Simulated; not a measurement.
# CH5FNSi radical: a spread of methods and bases

Aim: run CH5FNSi radical under a spread of inputs, and see what each costs and gives.

Method: the settings change from run to run; program: unnamed code, Gaussian basis.

### Step 1. The geometry

An earlier PBE0-D4 in a triple-zeta def2 set relaxation fixed the geometry.

9 atoms, charge 0, spin multiplicity 2.

Atoms are counted from 1 here; the program's logs count them from 0.

Bond lengths: C1–N2 1.419 Å, C1–H5 1.094 Å, C1–H6 1.100 Å, C1–H7 1.103 Å, N2–Si3 1.722 Å, Si3–F4 1.592 Å, Si3–H8 1.486 Å, Si3–H9 1.486 Å. Angles: N2–C1–H5 111.4°, N2–C1–H6 114.9°, N2–C1–H7 108.3°, H5–C1–H6 109.4°, H5–C1–H7 106.5°, H6–C1–H7 105.8°, C1–N2–Si3 123.4°, N2–Si3–F4 108.6°, N2–Si3–H8 110.7°, N2–Si3–H9 110.4°, F4–Si3–H8 107.5°, F4–Si3–H9 107.5°, H8–Si3–H9 111.9°.

Geometry (Å):

```
C    -0.1223    1.3584   -0.3622
N    -0.7269    0.2165    0.2233
Si    0.0734   -1.2986    0.3920
F    -0.9059   -2.3104    1.1345
H    -0.6514    2.2756   -0.0867
H     0.9496    1.4770   -0.1468
H    -0.2011    1.2679   -1.4587
H     1.2918   -1.1592    1.2304
H     0.3812   -1.8735   -0.9430
```

### Step 2. wB97X/aug-cc-pVTZ

Options: charge +1, multiplicity 1, the search for lower states set to full.

Contents of in.yaml:

```yaml
crystal:
  periodic: [false, false, false]
  atoms:
    - {symbol: C, position_ang: [-0.122333, 1.358399, -0.362157]}
    - {symbol: N, position_ang: [-0.726885, 0.216460, 0.223315]}
    - {symbol: Si, position_ang: [0.073391, -1.298563, 0.391979]}
    - {symbol: F, position_ang: [-0.905884, -2.310355, 1.134523]}
    - {symbol: H, position_ang: [-0.651436, 2.275599, -0.086694]}
    - {symbol: H, position_ang: [0.949642, 1.477039, -0.146803]}
    - {symbol: H, position_ang: [-0.201060, 1.267949, -1.458668]}
    - {symbol: H, position_ang: [1.291752, -1.159167, 1.230414]}
    - {symbol: H, position_ang: [0.381214, -1.873461, -0.943010]}
basis:
  gaussian: {orbitals: aug-cc-pVTZ}
total_charge: 1
hamiltonian: {xc: {name: wB97X}}
scf: {lower_state_search: full}
output: {forces: true}
```

Started as:

```sh
$ dft run in.yaml --threads 4 --pin off --events-out ev --progress --plain --max-ram 10444MiB
```

Log, cut to the lines that bear on the results:

```text
Functional definition: wB97X
  name "wB97X"
  cite "Chai & Head-Gordon, J. Chem. Phys. 128, 084106 (2008) doi:10.1063/1.2834918"
  cite "Becke, J. Chem. Phys. 107, 8554 (1997) doi:10.1063/1.475007"
[...]
  # The coefficients of nought are those of the uniform gas.
[...]
      + exact_x_lr(omega)
[...]
      + integral(e_c_pw_opposite_spin*poly(b97_u_opposite, 1, cos1, cos2, cos3, cos4))
1265 factors; their error is unknown
458 factors; integrals over basis functions are off by at most 1.7e-5 eV
[...]
mean field -13193.74148649 eV, -484.8610565895 hartree, gradient 5.9e-5 eV, S^2 0.000000; 1 other end points of the search recorded, 0 dependent functions left out
[...]
reference -13193.74144696 eV, -484.8610551368 hartree; 20, 20 occupied and 283, 283 virtual orbitals, 1265 factors
Total energy: -13193.74144696 eV, -484.8610551368 hartree
Atom 0 at    -0.122333     1.358399    -0.362157 Å, force    -0.630334    -0.285339     2.230154 eV/Å
Atom 1 at    -0.726885     0.216460     0.223315 Å, force     0.496873     2.930302    -1.676152 eV/Å
Atom 2 at     0.073391    -1.298563     0.391979 Å, force     0.532492    -3.254303     1.055476 eV/Å
Atom 3 at    -0.905884    -2.310355     1.134523 Å, force     0.176581     0.522197    -0.266890 eV/Å
Atom 4 at    -0.651436     2.275599    -0.086694 Å, force    -0.336193    -0.158332    -0.244029 eV/Å
Atom 5 at     0.949642     1.477039    -0.146803 Å, force     0.167044    -0.472132    -0.345805 eV/Å
Atom 6 at    -0.201060     1.267949    -1.458668 Å, force    -0.168469    -0.348920    -0.452816 eV/Å
Atom 7 at     1.291752    -1.159167     1.230414 Å, force    -0.083520     0.528935    -0.033516 eV/Å
Atom 8 at     0.381214    -1.873461    -0.943010 Å, force    -0.154474     0.537593    -0.266422 eV/Å
Dipole moment:     0.555250     1.016290    -0.629515 e Å
```

Wall time 17 s (4 threads of Arm Neoverse V2, shared host); peak memory 1.4 GiB.

Largest force 3.462 eV/Å.

### Step 3. HSE06/6-31G

Set apart from the defaults: finite nuclei, D3(BJ) dispersion, high accuracy.

Changes to in.yaml since step 2:

```diff
@@ -13,6 +13,5 @@
 basis:
-  gaussian: {orbitals: aug-cc-pVTZ}
-total_charge: 1
-hamiltonian: {xc: {name: wB97X}}
-scf: {lower_state_search: full}
-output: {forces: true}
+  gaussian: {orbitals: 6-31G, nuclear_model: gaussian}
+magnetization: {spin_polarized: true, initial_magnetization: 1}
+hamiltonian: {xc: {name: HSE06}, dispersion: d3bj}
+accuracy: high
```

Same command.

Log, cut to the lines that bear on the results:

```text
Functional definition: HSE06
  name "HSE06"
  cite "Heyd, Scuseria & Ernzerhof, J. Chem. Phys. 118, 8207 (2003) doi:10.1063/1.1564060"
  cite "Krukau, Vydrov, Izmaylov & Scuseria, J. Chem. Phys. 125, 224106 (2006) doi:10.1063/1.2404663"
  cite "Heyd & Scuseria, J. Chem. Phys. 120, 7274 (2004) doi:10.1063/1.1668634"
  cite "Ernzerhof & Perdew, J. Chem. Phys. 109, 3313 (1998) doi:10.1063/1.476928"
  cite "Perdew, Burke & Ernzerhof, Phys. Rev. Lett. 77, 3865 (1996) doi:10.1103/PhysRevLett.77.3865"
  parent pbe
[...]
  # The whole range is PBE's own exchange, as in plane waves. The composition of these papers is wPBEh.
[...]
1269 factors; integrals over basis functions are off by at most 4.3e-9 eV
110 factors; integrals over basis functions are off by at most 4.6e-10 eV
[...]
mean field -13189.83245821 eV, -484.7174024498 hartree, gradient 3.5e-8 eV, S^2 0.753875; 2 other end points of the search recorded, 0 dependent functions left out
reference -13189.83246152 eV, -484.7174025713 hartree; 21, 20 occupied and 29, 30 virtual orbitals, 1269 factors
Total energy: -13189.93123704 eV, -484.7210325046 hartree
```

It took 2.9 s on 4 threads of Arm Neoverse V2, shared host; peak memory 0.25 GiB.

⟨S²⟩ 0.754.

### Step 4. PBE0/aug-cc-pVDZ

Changes to in.yaml since step 3:

```diff
@@ -13,5 +13,5 @@
 basis:
-  gaussian: {orbitals: 6-31G, nuclear_model: gaussian}
+  gaussian: {orbitals: aug-cc-pVDZ}
 magnetization: {spin_polarized: true, initial_magnetization: 1}
-hamiltonian: {xc: {name: HSE06}, dispersion: d3bj}
-accuracy: high
+hamiltonian: {xc: {name: PBE0}}
+output: {forces: true}
```

Launched as before.

Log, cut to the lines that bear on the results:

```text
Functional definition: PBE0
  name "PBE0"
  cite "Adamo & Barone, J. Chem. Phys. 110, 6158 (1999) doi:10.1063/1.478522"
  cite "Perdew, Burke & Ernzerhof, Phys. Rev. Lett. 77, 3865 (1996) doi:10.1103/PhysRevLett.77.3865"
  parent pbe
[...]
1374 factors; integrals over basis functions are off by at most 9.3e-4 eV
[...]
mean field -13194.50653952 eV, -484.8891717695 hartree, gradient 2.3e-5 eV, S^2 0.754636; 2 other end points of the search recorded, 0 dependent functions left out
[...]
reference -13194.50659924 eV, -484.8891739642 hartree; 21, 20 occupied and 120, 121 virtual orbitals, 1374 factors
Total energy: -13194.50659924 eV, -484.8891739642 hartree
Atom 0 at    -0.122333     1.358399    -0.362157 Å, force     0.044839    -0.034498     0.015237 eV/Å
Atom 1 at    -0.726885     0.216460     0.223315 Å, force    -0.524708     0.519451     0.046908 eV/Å
Atom 2 at     0.073391    -1.298563     0.391979 Å, force     1.223664     0.439734    -0.652454 eV/Å
Atom 3 at    -0.905884    -2.310355     1.134523 Å, force    -1.025120    -1.017648     0.760596 eV/Å
Atom 4 at    -0.651436     2.275599    -0.086694 Å, force    -0.108585     0.156884     0.052404 eV/Å
Atom 5 at     0.949642     1.477039    -0.146803 Å, force     0.201225     0.023257     0.036985 eV/Å
Atom 6 at    -0.201060     1.267949    -1.458668 Å, force    -0.016331    -0.015999    -0.195950 eV/Å
Atom 7 at     1.291752    -1.159167     1.230414 Å, force     0.169253     0.017772     0.129807 eV/Å
Atom 8 at     0.381214    -1.873461    -0.943010 Å, force     0.035764    -0.088953    -0.193532 eV/Å
Dipole moment:     0.389078     0.334332    -0.287584 e Å
```

Wall time 3.4 s (4 threads of Arm Neoverse V2, shared host); peak memory 0.45 GiB.

Largest force 1.632 eV/Å, dipole 2.82 D, ⟨S²⟩ 0.755.

### Step 5. B2GP-PLYP/6-31++G**

This run has atoms shaken by 0.03 Å, a point charge of 0.50 e beside it, high accuracy.

Contents of in.yaml:

```yaml
crystal:
  periodic: [false, false, false]
  atoms:
    - {symbol: C, position_ang: [-0.093531, 1.326051, -0.369163]}
    - {symbol: N, position_ang: [-0.710030, 0.217607, 0.211157]}
    - {symbol: Si, position_ang: [0.038600, -1.295712, 0.425182]}
    - {symbol: F, position_ang: [-0.883409, -2.336546, 1.105436]}
    - {symbol: H, position_ang: [-0.654006, 2.247584, -0.069616]}
    - {symbol: H, position_ang: [0.976212, 1.453587, -0.114314]}
    - {symbol: H, position_ang: [-0.227206, 1.222516, -1.473803]}
    - {symbol: H, position_ang: [1.279720, -1.182878, 1.244818]}
    - {symbol: H, position_ang: [0.400518, -1.853998, -0.977877]}
basis:
  gaussian: {orbitals: "6-31++G**", point_charges: [{charge: 0.50, position_ang: [5.433, -0.471, 0.467]}]}
magnetization: {spin_polarized: true, initial_magnetization: 1}
hamiltonian: {xc: {name: B2GP-PLYP}}
accuracy: high
```

The command is unchanged.

Log, cut to the lines that bear on the results:

```text
Functional definition: B2GP-PLYP
  name "B2GP-PLYP"
  cite "Karton, Tarnopolsky, Lamère, Schatz & Martin, J. Phys. Chem. A 112, 12868 (2008) doi:10.1021/jp801805p"
  cite "Becke, Phys. Rev. A 38, 3098 (1988) doi:10.1103/PhysRevA.38.3098"
  cite "Lee, Yang & Parr, Phys. Rev. B 37, 785 (1988) doi:10.1103/PhysRevB.37.785"
[...]
2375 factors; integrals over basis functions are off by at most 3.7e-9 eV
[...]
mean field -13185.76154220 eV, -484.5677990456 hartree, gradient 8.8e-8 eV, S^2 0.757222; 2 other end points of the search recorded, 0 dependent functions left out
8 core orbitals not correlated: weight in the atoms' cores, before any rotation towards them, 1.000 or more for the frozen orbitals, at most 0.000 for the correlated occupied ones
reference -13185.76156500 eV, -484.5677998834 hartree; 13, 12 occupied and 89, 90 virtual orbitals, 2375 factors
second order -17.35063922 eV of doubles, -0.00000000 eV of singles
Total energy: -13192.00779512 eV, -484.7973446065 hartree
```

Run time: 6 s. Hardware: 4 threads of Arm Neoverse V2, shared host; peak memory 0.59 GiB.

⟨S²⟩ 0.757.

### Step 6. revPBE0/def2-SVPD

This run has coordinates scaled by 1.25, D3(BJ) dispersion.

Contents of in.yaml:

```yaml
crystal:
  periodic: [false, false, false]
  atoms:
    - {symbol: C, position_ang: [-0.152916, 1.697998, -0.452697]}
    - {symbol: N, position_ang: [-0.908607, 0.270575, 0.279144]}
    - {symbol: Si, position_ang: [0.091739, -1.623203, 0.489974]}
    - {symbol: F, position_ang: [-1.132355, -2.887944, 1.418154]}
    - {symbol: H, position_ang: [-0.814295, 2.844498, -0.108368]}
    - {symbol: H, position_ang: [1.187052, 1.846299, -0.183503]}
    - {symbol: H, position_ang: [-0.251325, 1.584937, -1.823335]}
    - {symbol: H, position_ang: [1.614690, -1.448959, 1.538018]}
    - {symbol: H, position_ang: [0.476518, -2.341826, -1.178763]}
basis:
  gaussian: {orbitals: def2-SVPD}
magnetization: {spin_polarized: true, initial_magnetization: 1}
hamiltonian: {xc: {name: revPBE0}, dispersion: d3bj}
output: {forces: true}
```

The command is unchanged.

Log, cut to the lines that bear on the results:

```text
Functional definition: revPBE0
  name "revPBE0"
  cite "Zhang & Yang, Phys. Rev. Lett. 80, 890 (1998) doi:10.1103/PhysRevLett.80.890"
  cite "Adamo & Barone, J. Chem. Phys. 110, 6158 (1999) doi:10.1063/1.478522"
  cite "Perdew, Burke & Ernzerhof, Phys. Rev. Lett. 77, 3865 (1996) doi:10.1103/PhysRevLett.77.3865"
[...]
1094 factors; their error is unknown
[...]
mean field -13185.63032423 eV, -484.5629768741 hartree, gradient 4.5e-5 eV, S^2 0.763822; 2 other end points of the search recorded, 0 dependent functions left out
[...]
reference -13185.63037189 eV, -484.5629786259 hartree; 21, 20 occupied and 106, 107 virtual orbitals, 1094 factors
Total energy: -13185.97281027 eV, -484.5755630041 hartree
Atom 0 at    -0.152916     1.697998    -0.452697 Å, force     0.812298     0.062068    -1.084581 eV/Å
Atom 1 at    -0.908607     0.270575     0.279144 Å, force     2.359128     0.895097    -1.116713 eV/Å
Atom 2 at     0.091739    -1.623203     0.489974 Å, force    -0.452358    -0.238335     0.288235 eV/Å
Atom 3 at    -1.132355    -2.887944     1.418154 Å, force     2.822141     3.087730    -2.197880 eV/Å
Atom 4 at    -0.814295     2.844498    -0.108368 Å, force     1.995770    -4.074072    -0.843968 eV/Å
Atom 5 at     1.187052     1.846299    -0.183503 Å, force    -4.374244    -0.584114    -0.707803 eV/Å
Atom 6 at    -0.251325     1.584937    -1.823335 Å, force     0.215275     0.170430     4.466318 eV/Å
Atom 7 at     1.614690    -1.448959     1.538018 Å, force    -2.618252    -0.393779    -1.631048 eV/Å
Atom 8 at     0.476518    -2.341826    -1.178763 Å, force    -0.759758     1.074975     2.827441 eV/Å
Dipole moment:     0.586976     0.521892    -0.417629 e Å
```

It took 2.2 s on 4 threads of Arm Neoverse V2, shared host; peak memory 0.34 GiB.

Largest force 4.725 eV/Å, dipole 4.27 D, ⟨S²⟩ 0.764.

### Step 7. r2SCAN0/ANO-RCC-VTZP

Set apart from the defaults: D3(BJ) dispersion, high accuracy.

Contents of in.yaml:

```yaml
crystal:
  periodic: [false, false, false]
  atoms:
    - {symbol: C, position_ang: [-0.122333, 1.358399, -0.362157]}
    - {symbol: N, position_ang: [-0.726885, 0.216460, 0.223315]}
    - {symbol: Si, position_ang: [0.073391, -1.298563, 0.391979]}
    - {symbol: F, position_ang: [-0.905884, -2.310355, 1.134523]}
    - {symbol: H, position_ang: [-0.651436, 2.275599, -0.086694]}
    - {symbol: H, position_ang: [0.949642, 1.477039, -0.146803]}
    - {symbol: H, position_ang: [-0.201060, 1.267949, -1.458668]}
    - {symbol: H, position_ang: [1.291752, -1.159167, 1.230414]}
    - {symbol: H, position_ang: [0.381214, -1.873461, -0.943010]}
basis:
  gaussian: {orbitals: ANO-RCC-VTZP}
magnetization: {spin_polarized: true, initial_magnetization: 1}
hamiltonian: {xc: {name: r2SCAN0}, dispersion: d3bj}
accuracy: high
```

Launched as before.

Log, cut to the lines that bear on the results:

```text
Warning: the engine holds no damping parameters fitted to this dispersion correction and functional, so the run takes those fitted to r2scan0 beside the three-body term, which d3bj leaves out (hamiltonian.dispersion, under Limitations)
Functional definition: r2SCAN0
  name "r2SCAN0"
  cite "Bursch, Neugebauer, Ehlert & Grimme, J. Chem. Phys. 156, 134105 (2022) doi:10.1063/5.0086040"
  cite "Furness, Kaplan, Ning, Perdew & Sun, J. Phys. Chem. Lett. 11, 8208 (2020) doi:10.1021/acs.jpclett.0c02405"
  cite "Furness, Kaplan, Ning, Perdew & Sun, J. Phys. Chem. Lett. 11, 9248 (2020) doi:10.1021/acs.jpclett.0c03077"
  parent r2scan
[...]
3721 factors; integrals over basis functions are off by at most 3.4e-9 eV
[...]
mean field -13222.18770523 eV, -485.9064358466 hartree, gradient 2.6e-8 eV, S^2 0.757253; 2 other end points of the search recorded, 0 dependent functions left out
reference -13222.18770959 eV, -485.9064360066 hartree; 21, 20 occupied and 173, 174 virtual orbitals, 3721 factors
Total energy: -13222.23548595 eV, -485.9081917557 hartree
Relativity: scalar
```

It took 55 s on 4 threads of Arm Neoverse V2, shared host; peak memory 1.6 GiB.

⟨S²⟩ 0.757.

### Step 8. BHLYP/pcseg-2

Options: restricted open-shell orbitals.

Changes to in.yaml since step 7:

```diff
@@ -13,5 +13,4 @@
 basis:
-  gaussian: {orbitals: ANO-RCC-VTZP}
-magnetization: {spin_polarized: true, initial_magnetization: 1}
-hamiltonian: {xc: {name: r2SCAN0}, dispersion: d3bj}
-accuracy: high
+  gaussian: {orbitals: pcseg-2}
+magnetization: {spin_polarized: false, initial_magnetization: 1}
+hamiltonian: {xc: {name: BHLYP}}
```

Same command.

Log:

```text
Functional definition: BHLYP
  name "BHLYP"
  cite "Becke, J. Chem. Phys. 98, 1372 (1993) doi:10.1063/1.464304"
  cite "Becke, Phys. Rev. A 38, 3098 (1988) doi:10.1103/PhysRevA.38.3098"
  cite "Lee, Yang & Parr, Phys. Rev. B 37, 785 (1988) doi:10.1103/PhysRevB.37.785"
  parameter a = 0.5
  exchange = (1 - a)*b88_x + a*exact_x
  correlation = lyp_c
1078 factors; their error is unknown
mean field evaluation 1: about -13197.3100 eV, gradient 5.1e1 eV
mean field evaluation 2: about -13194.6531 eV, gradient 6.1e1 eV
mean field evaluation 4: about -13203.3103 eV, gradient 3.4e0 eV
mean field evaluation 8: about -13203.3422 eV, gradient 9.5e-2 eV
mean field evaluation 16: about -13203.4449 eV, gradient 2.7e-4 eV
mean field -13203.44487150 eV, -485.2176494111 hartree, gradient 5.2e-5 eV, S^2 0.750000; 2 other end points of the search recorded, 0 dependent functions left out
reference -13203.44506959 eV, -485.2176566909 hartree; 21, 20 occupied and 173, 174 virtual orbitals, 1078 factors
Total energy: -13203.44506959 eV, -485.2176566909 hartree
```

Wall time 3.5 s (4 threads of Arm Neoverse V2, shared host); peak memory 0.53 GiB.

### Step 9. HF/cc-pVDZ

This run has restricted open-shell orbitals, atoms shaken by 0.15 Å, density fitting with def2-universal-jkfit, the search for lower states set to light.

Contents of in.yaml:

```yaml
crystal:
  periodic: [false, false, false]
  atoms:
    - {symbol: C, position_ang: [-0.067924, 1.448865, -0.172132]}
    - {symbol: N, position_ang: [-0.765133, 0.260266, 0.148010]}
    - {symbol: Si, position_ang: [0.187914, -0.976803, 0.425996]}
    - {symbol: F, position_ang: [-0.828172, -2.356685, 1.291076]}
    - {symbol: H, position_ang: [-0.549887, 2.200163, -0.032330]}
    - {symbol: H, position_ang: [0.553476, 1.497401, -0.203889]}
    - {symbol: H, position_ang: [-0.428772, 1.263519, -1.115297]}
    - {symbol: H, position_ang: [1.436098, -1.367630, 1.184393]}
    - {symbol: H, position_ang: [0.559495, -1.751306, -0.832478]}
basis:
  gaussian: {orbitals: cc-pVDZ, fitting: {mean_field: def2-universal-jkfit}}
magnetization: {spin_polarized: false, initial_magnetization: 1}
hamiltonian: {xc: {name: HF}}
scf: {lower_state_search: light}
```

Same command.

Log:

```text
Functional definition: HF
  name "HF"
  cite "Fock, Z. Phys. 61, 126 (1930) doi:10.1007/BF01340294"
  parent pbe
  exchange = exact_x
  correlation = 0
447 factors; integrals over basis functions are off by at most 3.4e-1 eV
mean field evaluation 1: about -13140.1766 eV, gradient 3.9e1 eV
mean field evaluation 2: about -13143.4682 eV, gradient 2.5e1 eV
mean field evaluation 4: about -13144.8005 eV, gradient 1.5e0 eV
mean field evaluation 8: about -13144.8114 eV, gradient 1.8e-5 eV
mean field -13144.81141681 eV, -483.0629096947 hartree, gradient 1.8e-5 eV, S^2 0.750000; 0 other end points of the search recorded, 0 dependent functions left out
reference -13144.81141681 eV, -483.0629096947 hartree; 21, 20 occupied and 64, 65 virtual orbitals, 447 factors
Total energy: -13144.81141681 eV, -483.0629096947 hartree
```

It took 0.25 s on 4 threads of Arm Neoverse V2, shared host.

### Step 10. PBEsol/def2-mTZVPP

Options: a grid of angular degree 47, D4 dispersion.

Contents of in.yaml:

```yaml
crystal:
  periodic: [false, false, false]
  atoms:
    - {symbol: C, position_ang: [-0.122333, 1.358399, -0.362157]}
    - {symbol: N, position_ang: [-0.726885, 0.216460, 0.223315]}
    - {symbol: Si, position_ang: [0.073391, -1.298563, 0.391979]}
    - {symbol: F, position_ang: [-0.905884, -2.310355, 1.134523]}
    - {symbol: H, position_ang: [-0.651436, 2.275599, -0.086694]}
    - {symbol: H, position_ang: [0.949642, 1.477039, -0.146803]}
    - {symbol: H, position_ang: [-0.201060, 1.267949, -1.458668]}
    - {symbol: H, position_ang: [1.291752, -1.159167, 1.230414]}
    - {symbol: H, position_ang: [0.381214, -1.873461, -0.943010]}
basis:
  gaussian: {orbitals: def2-mTZVPP, final_grid: {core_spheres: 20, valence_spheres: 16, degree: 47}}
magnetization: {spin_polarized: true, initial_magnetization: 1}
hamiltonian: {xc: {name: PBEsol}, dispersion: d4}
```

Same command.

Log:

```text
Functional definition: PBEsol
  name "PBEsol"
  cite "Perdew et al., Phys. Rev. Lett. 100, 136406 (2008) doi:10.1103/PhysRevLett.100.136406"
  cite "Perdew, Burke & Ernzerhof, Phys. Rev. Lett. 77, 3865 (1996) doi:10.1103/PhysRevLett.77.3865"
  parent pbesol
  exchange = pbesol_x
  correlation = pbesol_c
1024 factors; their error is unknown
mean field evaluation 1: about -13149.7804 eV, gradient 5.3e1 eV
mean field evaluation 2: about -13048.5675 eV, gradient 1.2e2 eV
mean field evaluation 4: about -13161.5113 eV, gradient 1.3e1 eV
mean field evaluation 8: about -13162.0499 eV, gradient 2.7e-1 eV
mean field evaluation 16: about -13162.0303 eV, gradient 1.2e-3 eV
mean field -13162.03033329 eV, -483.6956932038 hartree, gradient 5.3e-5 eV, S^2 0.752755; 1 other end points of the search recorded, 0 dependent functions left out
reference -13162.03036972 eV, -483.6956945427 hartree; 21, 20 occupied and 98, 99 virtual orbitals, 1024 factors
Total energy: -13162.07793447 eV, -483.6974425149 hartree
```

It took 2 s on 4 threads of Arm Neoverse V2, shared host.

⟨S²⟩ 0.753.

### Step 11. All runs side by side

```
               level  charge  multiplicity              geometry  functions  energy (eV)    time
   wB97X/aug-cc-pVTZ       1             1               relaxed        303   -13193.741    17 s
         HSE06/6-31G       0             2               relaxed         50   -13189.931   2.9 s
    PBE0/aug-cc-pVDZ       0             2               relaxed        141   -13194.507   3.4 s
 B2GP-PLYP/6-31++G**       0             2  shaken, point charge        110   -13192.008     6 s
   revPBE0/def2-SVPD       0             2                scaled        127   -13185.973   2.2 s
r2SCAN0/ANO-RCC-VTZP       0             2               relaxed        194   -13222.235    55 s
       BHLYP/pcseg-2       0             2               relaxed        194   -13203.445   3.5 s
          HF/cc-pVDZ       0             2                shaken         85   -13144.811  0.25 s
  PBEsol/def2-mTZVPP       0             2               relaxed        119   -13162.078     2 s
```

### Step 12. What came out

| quantity | value |
| --- | --- |
| runs | 9 |
| quickest | HF/cc-pVDZ, 0.25 s |
| slowest | r2SCAN0/ANO-RCC-VTZP, 55 s |
| spread of total energies, same state and geometry | 60.2 eV |

What this shows: r2SCAN0/ANO-RCC-VTZP took 218 times as long as HF/cc-pVDZ. The jobs differ in tasks and options as well as level. Total energies at one charge and spin differ by 60 eV between levels, so only differences within one level mean anything. Some of these runs are scalar-relativistic and others not, which shifts the totals of all-electron atoms past neon by eV; core potentials, where a basis has them, take the core out of the total altogether. At the PBE0-D4/def2-TZVP geometry and in the same state, runs without warnings or point charges leave forces up to 1.63 eV/Å (PBE0/aug-cc-pVDZ), against 4.7 eV/Å where the atoms were moved.
